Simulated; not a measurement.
# Molecular dynamics of HIO3

Input file:

```yaml
accuracy: low
crystal:
  lattice:
    - [-5.830766, -6.008204, 0.0]
    - [5.830766, -6.008204, 0.0]
    - [0.0, 0.0, 8.164243]
  atoms:
    - { symbol: H, position: [0.0256725, 0.2953225, 0.64033] }
    - { symbol: H, position: [0.7046775, 0.4743275, 0.35967] }
    - { symbol: H, position: [0.0453225, 0.7756725, 0.85967] }
    - { symbol: H, position: [0.2243275, 0.4546775, 0.14033] }
    - { symbol: I, position: [0.3019075, 0.6051385, 0.655807] }
    - { symbol: I, position: [0.8948615, 0.6980925, 0.344193] }
    - { symbol: I, position: [0.8551385, 0.5519075, 0.844193] }
    - { symbol: I, position: [0.9480925, 0.1448615, 0.155807] }
    - { symbol: O, position: [0.0231405, 0.9552455, 0.258403] }
    - { symbol: O, position: [0.0447545, 0.4768595, 0.741597] }
    - { symbol: O, position: [0.2052455, 0.2731405, 0.241597] }
    - { symbol: O, position: [0.7268595, 0.2947545, 0.758403] }
    - { symbol: O, position: [0.238524, 0.565774, 0.088656] }
    - { symbol: O, position: [0.934226, 0.761476, 0.911344] }
    - { symbol: O, position: [0.815774, 0.488524, 0.411344] }
    - { symbol: O, position: [0.011476, 0.184226, 0.588656] }
    - { symbol: O, position: [0.0370155, 0.1230995, 0.950338] }
    - { symbol: O, position: [0.8769005, 0.4629845, 0.049662] }
    - { symbol: O, position: [0.8730995, 0.7870155, 0.549662] }
    - { symbol: O, position: [0.2129845, 0.6269005, 0.450338] }
    - { symbol: H, position: [0.5256725, 0.7953225, 0.64033] }
    - { symbol: H, position: [0.2046775, 0.9743275, 0.35967] }
    - { symbol: H, position: [0.5453225, 0.2756725, 0.85967] }
    - { symbol: H, position: [0.7243275, 0.9546775, 0.14033] }
    - { symbol: I, position: [0.8019075, 0.1051385, 0.655807] }
    - { symbol: I, position: [0.3948615, 0.1980925, 0.344193] }
    - { symbol: I, position: [0.3551385, 0.0519075, 0.844193] }
    - { symbol: I, position: [0.4480925, 0.6448615, 0.155807] }
    - { symbol: O, position: [0.5231405, 0.4552455, 0.258403] }
    - { symbol: O, position: [0.5447545, 0.9768595, 0.741597] }
    - { symbol: O, position: [0.7052455, 0.7731405, 0.241597] }
    - { symbol: O, position: [0.2268595, 0.7947545, 0.758403] }
    - { symbol: O, position: [0.738524, 0.065774, 0.088656] }
    - { symbol: O, position: [0.434226, 0.261476, 0.911344] }
    - { symbol: O, position: [0.315774, 0.988524, 0.411344] }
    - { symbol: O, position: [0.511476, 0.684226, 0.588656] }
    - { symbol: O, position: [0.5370155, 0.6230995, 0.950338] }
    - { symbol: O, position: [0.3769005, 0.9629845, 0.049662] }
    - { symbol: O, position: [0.3730995, 0.2870155, 0.549662] }
    - { symbol: O, position: [0.7129845, 0.1269005, 0.450338] }
basis:
  ecutwfc: 420.0
kpoints:
  mp_grid: { grid: [1, 1, 1] }
hamiltonian:
  xc: pbe
  dispersion: d3bj
scf:
  occupations: { method: fermi_dirac, width: 0.05 }
  lower_state_search: "off"
md:
  timestep: 0.5
  n_steps: 380
  ensemble: nvt_langevin
  temperature: 1500.0
  initial_velocities: maxwell_boltzmann
  seed: 572442
  friction: 0.005
```

Run as:

```bash
$ dft run input.yaml --threads 2 --pin off --max-ram 5120MiB --backend cpu --events-out ev --progress --plain --runs-dir out
```

It starts from an unrelaxed structure (largest force component 1.19 eV/Å).

Output, in part (step lines):

```
md step     0: t =     0.00 fs  T =  1462.5 K  F+E_penalty+E_count = -73811.59092458 eV  E_kin = 7.561710 eV  (9 SCF iters)
[... lines left out ...]
```

The steps, from the saved trajectory:

| time (fs) | T (K) | potential energy less start (eV) |
| --- | --- | --- |
| 0.0 | 1462 | 0.000 |
| 6.0 | 1116 | 2.135 |
| 12.0 | 862 | 4.141 |
| 18.0 | 902 | 4.035 |
| 24.0 | 930 | 3.858 |
| 30.0 | 995 | 4.122 |
| 36.0 | 1006 | 4.372 |
| 42.0 | 963 | 5.100 |
| 48.0 | 1067 | 4.495 |
| 54.0 | 1033 | 4.954 |
| 60.0 | 1049 | 4.991 |
| 66.0 | 899 | 5.492 |
| 72.0 | 821 | 5.891 |
| 78.0 | 919 | 5.681 |
| 84.0 | 1100 | 4.895 |
| 90.0 | 1148 | 4.901 |
| 96.0 | 1170 | 4.973 |
| 102.0 | 1138 | 4.597 |
| 108.0 | 1032 | 5.110 |
| 114.0 | 1120 | 5.297 |
| 120.0 | 1174 | 5.175 |
| 126.0 | 1401 | 4.711 |
| 132.0 | 1183 | 5.460 |
| 138.0 | 1108 | 6.023 |
| 144.0 | 1206 | 5.674 |
| 150.0 | 1418 | 5.041 |
| 156.0 | 1274 | 5.852 |
| 162.0 | 1294 | 5.874 |
| 168.0 | 1216 | 6.126 |
| 174.0 | 1197 | 5.967 |
| 180.0 | 1260 | 6.275 |
| 186.0 | 1233 | 6.256 |

The run went to its last step. The mean temperature of the second half is 18 % below the set value. A run of 0.19 ps of so small a system gives no equilibrium averages. Limits of this set-up: coarse k mesh, low accuracy level.

Mean squared displacements from the first frame to the last, about the centre of mass: H 0.74 Å², I 0.11 Å², O 0.28 Å².

Last frame:

```xyz
40
Lattice="-5.8308 -6.0082 0.0000 5.8308 -6.0082 0.0000 0.0000 0.0000 8.1642" Properties=species:S:1:pos:R:3
H 2.142 -2.052 4.973
H -1.561 -7.373 3.249
H 4.167 -4.730 7.510
H 0.548 -4.839 -0.289
I 2.068 -5.541 5.447
I -0.788 -9.856 3.014
I -1.782 -8.529 7.108
I -4.722 -6.475 1.294
O 5.365 -5.958 2.285
O 2.680 -3.401 6.168
O 0.172 -2.968 1.754
O -2.002 -5.923 6.183
O 1.412 -5.400 0.080
O -1.015 -10.045 7.590
O -1.484 -8.182 3.702
O 1.526 -1.284 5.243
O 0.312 -0.974 7.911
O -3.044 -8.089 0.296
O -0.208 -10.420 4.618
O 3.162 -5.285 4.034
H 1.657 -7.687 4.469
H 4.361 -7.134 3.307
H -1.166 -5.156 7.250
H 2.009 -10.292 1.149
I -3.522 -5.514 5.501
I -1.207 -3.606 2.828
I -1.619 -2.496 7.358
I 0.825 -6.910 1.127
O -0.933 -6.452 1.608
O 2.866 -9.316 6.388
O 0.593 -9.209 2.124
O 3.405 -6.308 6.485
O -3.864 -5.079 0.438
O -1.003 -4.334 7.972
O 4.549 -7.978 3.771
O 1.017 -7.127 4.792
O 0.356 -7.592 7.709
O 3.374 -8.365 0.884
O -0.002 -4.152 4.115
O -3.621 -4.995 3.581
```

Run time: 25 min on 2 threads of Arm Neoverse V1 (shared host), peak memory 0.69 GiB.
